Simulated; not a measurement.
# C2H4FGe radical: single points with varied inputs

Aim: run C2H4FGe radical under a spread of inputs, and see what each costs and gives.

The runs use an electronic-structure code, Gaussian basis; the settings change from run to run.

**1. The molecule**

The geometry comes from an earlier relaxation with PBE0-D4 in a triple-zeta def2 set; it is a stationary point, not always the lowest conformer.

SMILES `C=[CH][GeH][F]`, 8 atoms, charge 0, spin multiplicity 2.

Atoms are counted from 1 here; the program's logs count them from 0.

Bond lengths: C1–C2 1.331 Å, C1–H5 1.086 Å, C1–H6 1.085 Å, C2–Ge3 1.928 Å, C2–H7 1.087 Å, Ge3–F4 1.752 Å, Ge3–H8 1.553 Å. Angles: C2–C1–H5 121.6°, C2–C1–H6 121.7°, H5–C1–H6 116.8°, C1–C2–Ge3 121.7°, C1–C2–H7 120.3°, Ge3–C2–H7 117.9°, C2–Ge3–F4 105.0°, C2–Ge3–H8 114.8°, F4–Ge3–H8 105.7°.

Coordinates:

```xyz
8

C    -0.1608    1.2900   -0.1766
C     0.5689    0.2031   -0.4157
Ge    0.3334   -1.4193    0.5998
F    -1.1397   -1.1709    1.5142
H    -0.0128    2.2090   -0.7368
H    -0.9418    1.2977    0.5771
H     1.3583    0.2255   -1.1633
H     0.0867   -2.6924   -0.2546
```

**2. PBE-QIDH/def2-TZVPP**

Options: high accuracy.

in.yaml

```yaml
crystal:
  periodic: [false, false, false]
  atoms:
    - {symbol: C, position_ang: [-0.160787, 1.290039, -0.176560]}
    - {symbol: C, position_ang: [0.568913, 0.203136, -0.415698]}
    - {symbol: Ge, position_ang: [0.333408, -1.419265, 0.599792]}
    - {symbol: F, position_ang: [-1.139673, -1.170892, 1.514216]}
    - {symbol: H, position_ang: [-0.012798, 2.209000, -0.736800]}
    - {symbol: H, position_ang: [-0.941788, 1.297696, 0.577112]}
    - {symbol: H, position_ang: [1.358256, 0.225519, -1.163292]}
    - {symbol: H, position_ang: [0.086668, -2.692432, -0.254569]}
basis:
  gaussian: {orbitals: def2-TZVPP}
magnetization: {spin_polarized: true, initial_magnetization: 1}
hamiltonian: {xc: {name: PBE-QIDH}}
accuracy: high
```

Command:

```bash
dft run in.yaml --threads 4 --pin off --events-out ev --progress --plain --max-ram 10444MiB
```

The program printed:

```text
Functional definition: PBE-QIDH
  name "PBE-QIDH"
  cite "Brémond, Sancho-García, Pérez-Jiménez & Adamo, J. Chem. Phys. 141, 031101 (2014) doi:10.1063/1.4890314"
  cite "Perdew, Burke & Ernzerhof, Phys. Rev. Lett. 77, 3865 (1996) doi:10.1103/PhysRevLett.77.3865"
  parameter a = 3^(-1/3)
  parameter c = 1/3
  exchange = (1 - a)*pbe_x + a*exact_x
  correlation = (1 - c)*pbe_c + c*(mp2_os + mp2_ss)
3364 factors; integrals over basis functions are off by at most 7.6e-9 eV
mean field evaluation 1: about -61339.5266 eV, gradient 3.4e1 eV
mean field evaluation 2: about -61339.5313 eV, gradient 3.4e1 eV
mean field evaluation 4: about -61345.1295 eV, gradient 3.3e0 eV
mean field evaluation 8: about -61345.2562 eV, gradient 4.9e-1 eV
mean field evaluation 16: about -61345.2630 eV, gradient 1.1e-2 eV
mean field evaluation 32: about -61345.2630 eV, gradient 1.8e-6 eV
mean field -61345.26296779 eV, -2254.3968327534 hartree, gradient 2.6e-8 eV, S^2 0.770963; 2 other end points of the search recorded, 0 dependent functions left out
12 core orbitals not correlated: weight in the atoms' cores, before any rotation towards them, 1.000 or more for the frozen orbitals, at most 0.000 for the correlated occupied ones
reference -61345.26296887 eV, -2254.3968327931 hartree; 17, 16 occupied and 168, 169 virtual orbitals, 3364 factors
second order -24.61059857 eV of doubles, -0.00000000 eV of singles
Total energy: -61353.46650172 eV, -2254.6983070651 hartree
```

Run time: 18 s. Hardware: 4 threads of Arm Neoverse V2, shared host; peak memory 1.2 GiB.

⟨S²⟩ 0.771.

**3. B97/aug-pcseg-2**

This run has atoms shaken by 0.03 Å, finite nuclei.

in.yaml

```yaml
crystal:
  periodic: [false, false, false]
  atoms:
    - {symbol: C, position_ang: [-0.189016, 1.279918, -0.211094]}
    - {symbol: C, position_ang: [0.589145, 0.219684, -0.461385]}
    - {symbol: Ge, position_ang: [0.246807, -1.390036, 0.596820]}
    - {symbol: F, position_ang: [-1.122275, -1.145485, 1.489871]}
    - {symbol: H, position_ang: [-0.060417, 2.185139, -0.749593]}
    - {symbol: H, position_ang: [-0.985414, 1.265713, 0.593371]}
    - {symbol: H, position_ang: [1.354956, 0.193418, -1.151821]}
    - {symbol: H, position_ang: [0.098255, -2.679989, -0.175417]}
basis:
  gaussian: {orbitals: aug-pcseg-2, nuclear_model: gaussian}
magnetization: {spin_polarized: true, initial_magnetization: 1}
hamiltonian: {xc: {name: B97}}
output: {forces: true}
```

Launched as before.

The program printed, shortened:

```text
Functional definition: B97
  name "B97"
  cite "Becke, J. Chem. Phys. 107, 8554 (1997) doi:10.1063/1.475007"
[...]
      + integral(e_c_pw_opposite_spin*poly(b97_u_opposite, cos0, cos1, cos2))
1310 factors; their error is unknown
[...]
mean field -61371.70123251 eV, -2255.3684210616 hartree, gradient 3.5e-5 eV, S^2 0.753468; 0 other end points of the search recorded, 0 dependent functions left out
[...]
reference -61371.70128153 eV, -2255.3684228630 hartree; 29, 28 occupied and 260, 261 virtual orbitals, 1310 factors
Total energy: -61371.70128153 eV, -2255.3684228630 hartree
Atom 0 at    -0.189016     1.279918    -0.211094 Å, force    -0.570181    -0.603294     1.123979 eV/Å
Atom 1 at     0.589145     0.219684    -0.461385 Å, force    -2.260161    -0.478298     1.940574 eV/Å
Atom 2 at     0.246807    -1.390036     0.596820 Å, force     3.587134     0.072135    -1.400952 eV/Å
Atom 3 at    -1.122275    -1.145485     1.489871 Å, force    -3.032043     0.538169     1.773915 eV/Å
Atom 4 at    -0.060417     2.185139    -0.749593 Å, force     0.014894     0.882836    -0.398802 eV/Å
Atom 5 at    -0.985414     1.265713     0.593371 Å, force     0.950488    -0.000686    -1.092591 eV/Å
Atom 6 at     1.354956     0.193418    -1.151821 Å, force     1.532629     0.188259    -1.504337 eV/Å
Atom 7 at     0.098255    -2.679989    -0.175417 Å, force    -0.222759    -0.599121    -0.441786 eV/Å
Dipole moment:     0.211118     0.116191    -0.273177 e Å
```

It took 19 s on 4 threads of Arm Neoverse V2, shared host; peak memory 1.1 GiB.

Largest force 3.852 eV/Å, dipole 1.75 D, ⟨S²⟩ 0.753.

**4. r2SCANh/def2-mTZVPP**

Options: charge +1, multiplicity 1, D3(BJ) dispersion.

in.yaml

```yaml
crystal:
  periodic: [false, false, false]
  atoms:
    - {symbol: C, position_ang: [-0.160787, 1.290039, -0.176560]}
    - {symbol: C, position_ang: [0.568913, 0.203136, -0.415698]}
    - {symbol: Ge, position_ang: [0.333408, -1.419265, 0.599792]}
    - {symbol: F, position_ang: [-1.139673, -1.170892, 1.514216]}
    - {symbol: H, position_ang: [-0.012798, 2.209000, -0.736800]}
    - {symbol: H, position_ang: [-0.941788, 1.297696, 0.577112]}
    - {symbol: H, position_ang: [1.358256, 0.225519, -1.163292]}
    - {symbol: H, position_ang: [0.086668, -2.692432, -0.254569]}
basis:
  gaussian: {orbitals: def2-mTZVPP}
total_charge: 1
hamiltonian: {xc: {name: r2SCANh}, dispersion: d3bj}
output: {forces: true}
```

Same command.

The program printed, shortened:

```text
Warning: the engine holds no damping parameters fitted to this dispersion correction and functional, so the run takes those fitted to r2scanh beside the three-body term, which d3bj leaves out (hamiltonian.dispersion, under Limitations)
Functional definition: r2SCANh
  name "r2SCANh"
  cite "Bursch, Neugebauer, Ehlert & Grimme, J. Chem. Phys. 156, 134105 (2022) doi:10.1063/5.0086040"
  cite "Furness, Kaplan, Ning, Perdew & Sun, J. Phys. Chem. Lett. 11, 8208 (2020) doi:10.1021/acs.jpclett.0c02405"
  cite "Furness, Kaplan, Ning, Perdew & Sun, J. Phys. Chem. Lett. 11, 9248 (2020) doi:10.1021/acs.jpclett.0c03077"
  parent r2scan
[...]
1093 factors; integrals over basis functions are off by at most 1.2e-3 eV
[...]
mean field -61363.63410300 eV, -2255.0719595202 hartree, gradient 2.0e-5 eV, S^2 0.000000; 0 other end points of the search recorded, 0 dependent functions left out
[...]
reference -61363.63411109 eV, -2255.0719598175 hartree; 28, 28 occupied and 90, 90 virtual orbitals, 1093 factors
Total energy: -61363.67651702 eV, -2255.0735182068 hartree
Atom 0 at    -0.160787     1.290039    -0.176560 Å, force    -0.541280     0.179329     0.689952 eV/Å
Atom 1 at     0.568913     0.203136    -0.415698 Å, force     1.296099    -0.319713     0.315381 eV/Å
Atom 2 at     0.333408    -1.419265     0.599792 Å, force    -3.133870     0.970543    -1.684729 eV/Å
Atom 3 at    -1.139673    -1.170892     1.514216 Å, force     1.549274    -0.354514    -0.188109 eV/Å
Atom 4 at    -0.012798     2.209000    -0.736800 Å, force    -0.223088    -0.190748    -0.385010 eV/Å
Atom 5 at    -0.941788     1.297696     0.577112 Å, force     0.161489     0.201378     0.194240 eV/Å
Atom 6 at     1.358256     0.225519    -1.163292 Å, force     0.181559    -0.190463     0.199617 eV/Å
Atom 7 at     0.086668    -2.692432    -0.254569 Å, force     0.709817    -0.295812     0.858657 eV/Å
Dipole moment:     0.563945     0.163679    -0.339142 e Å
```

Run time: 2.2 s. Hardware: 4 threads of Arm Neoverse V2, shared host; peak memory 0.39 GiB.

Largest force 3.688 eV/Å.

**5. revPBE/def2-TZVPD**

Edit in.yaml of step 4 so:

```diff
@@ -12,5 +12,5 @@
 basis:
-  gaussian: {orbitals: def2-mTZVPP}
-total_charge: 1
-hamiltonian: {xc: {name: r2SCANh}, dispersion: d3bj}
+  gaussian: {orbitals: def2-TZVPD}
+magnetization: {spin_polarized: true, initial_magnetization: 1}
+hamiltonian: {xc: {name: revPBE}}
 output: {forces: true}
```

The command is unchanged.

The program printed, shortened:

```text
Functional definition: revPBE
  name "revPBE"
  cite "Zhang & Yang, Phys. Rev. Lett. 80, 890 (1998) doi:10.1103/PhysRevLett.80.890"
  cite "Perdew, Burke & Ernzerhof, Phys. Rev. Lett. 77, 3865 (1996) doi:10.1103/PhysRevLett.77.3865"
[...]
1122 factors; their error is unknown
[...]
mean field -61369.68043714 eV, -2255.2941582016 hartree, gradient 3.1e-5 eV, S^2 0.752804; 0 other end points of the search recorded, 0 dependent functions left out
[...]
reference -61369.68049989 eV, -2255.2941605076 hartree; 29, 28 occupied and 175, 176 virtual orbitals, 1122 factors
Total energy: -61369.68049989 eV, -2255.2941605076 hartree
Atom 0 at    -0.160787     1.290039    -0.176560 Å, force    -0.285516     0.472861     0.098248 eV/Å
Atom 1 at     0.568913     0.203136    -0.415698 Å, force     0.287019    -0.327098    -0.193849 eV/Å
Atom 2 at     0.333408    -1.419265     0.599792 Å, force     0.725148    -0.267702    -0.073446 eV/Å
Atom 3 at    -1.139673    -1.170892     1.514216 Å, force    -0.729091     0.057815     0.471069 eV/Å
Atom 4 at    -0.012798     2.209000    -0.736800 Å, force     0.019646     0.255951    -0.144282 eV/Å
Atom 5 at    -0.941788     1.297696     0.577112 Å, force    -0.197109     0.057873     0.176365 eV/Å
Atom 6 at     1.358256     0.225519    -1.163292 Å, force     0.225714    -0.021209    -0.185960 eV/Å
Atom 7 at     0.086668    -2.692432    -0.254569 Å, force    -0.045812    -0.228491    -0.148146 eV/Å
Dipole moment:     0.306072     0.131798    -0.290263 e Å
```

Run time: 2.9 s. Hardware: 4 threads of Arm Neoverse V2, shared host; peak memory 0.39 GiB.

Largest force 0.870 eV/Å, dipole 2.12 D, ⟨S²⟩ 0.753.

**6. revPBE/cc-pVTZ-DK**

This run has coordinates scaled by 1.12, density fitting with cc-pVTZ-jkfit, D3(BJ) dispersion.

in.yaml

```yaml
crystal:
  periodic: [false, false, false]
  atoms:
    - {symbol: C, position_ang: [-0.180081, 1.444843, -0.197748]}
    - {symbol: C, position_ang: [0.637182, 0.227512, -0.465582]}
    - {symbol: Ge, position_ang: [0.373417, -1.589577, 0.671768]}
    - {symbol: F, position_ang: [-1.276433, -1.311399, 1.695922]}
    - {symbol: H, position_ang: [-0.014334, 2.474080, -0.825216]}
    - {symbol: H, position_ang: [-1.054803, 1.453420, 0.646365]}
    - {symbol: H, position_ang: [1.521247, 0.252581, -1.302887]}
    - {symbol: H, position_ang: [0.097069, -3.015524, -0.285117]}
basis:
  gaussian: {orbitals: cc-pVTZ-DK, fitting: {mean_field: cc-pVTZ-jkfit}}
magnetization: {spin_polarized: true, initial_magnetization: 1}
hamiltonian: {xc: {name: revPBE}, dispersion: d3bj}
```

Launched as before.

The program printed:

```text
Functional definition: revPBE
  name "revPBE"
  cite "Zhang & Yang, Phys. Rev. Lett. 80, 890 (1998) doi:10.1103/PhysRevLett.80.890"
  cite "Perdew, Burke & Ernzerhof, Phys. Rev. Lett. 77, 3865 (1996) doi:10.1103/PhysRevLett.77.3865"
  parameter kappa = 1.245
  parameter beta = 0.06672455060314922
  exchange = pbe_x(kappa = kappa, mu = beta*pi^2/3)
  correlation = pbe_c(beta = beta)
564 factors; integrals over basis functions are off by at most 8.4e-1 eV
mean field evaluation 1: about -61954.0461 eV, gradient 4.9e1 eV
mean field evaluation 2: about -61856.7836 eV, gradient 1.4e2 eV
mean field evaluation 4: about -61963.6245 eV, gradient 2.1e1 eV
mean field evaluation 8: about -61965.4367 eV, gradient 3.1e-1 eV
mean field evaluation 16: about -61965.4407 eV, gradient 2.7e-3 eV
mean field -61965.44068444 eV, -2277.1879434689 hartree, gradient 5.1e-5 eV, S^2 0.753458; 0 other end points of the search recorded, 0 dependent functions left out
reference -61965.44073400 eV, -2277.1879452902 hartree; 29, 28 occupied and 160, 161 virtual orbitals, 564 factors
Total energy: -61965.78004723 eV, -2277.2004148214 hartree
Relativity: scalar
```

It took 2 s on 4 threads of Arm Neoverse V2, shared host; peak memory 0.39 GiB.

⟨S²⟩ 0.753.

(Continued in part 2 of 2.)
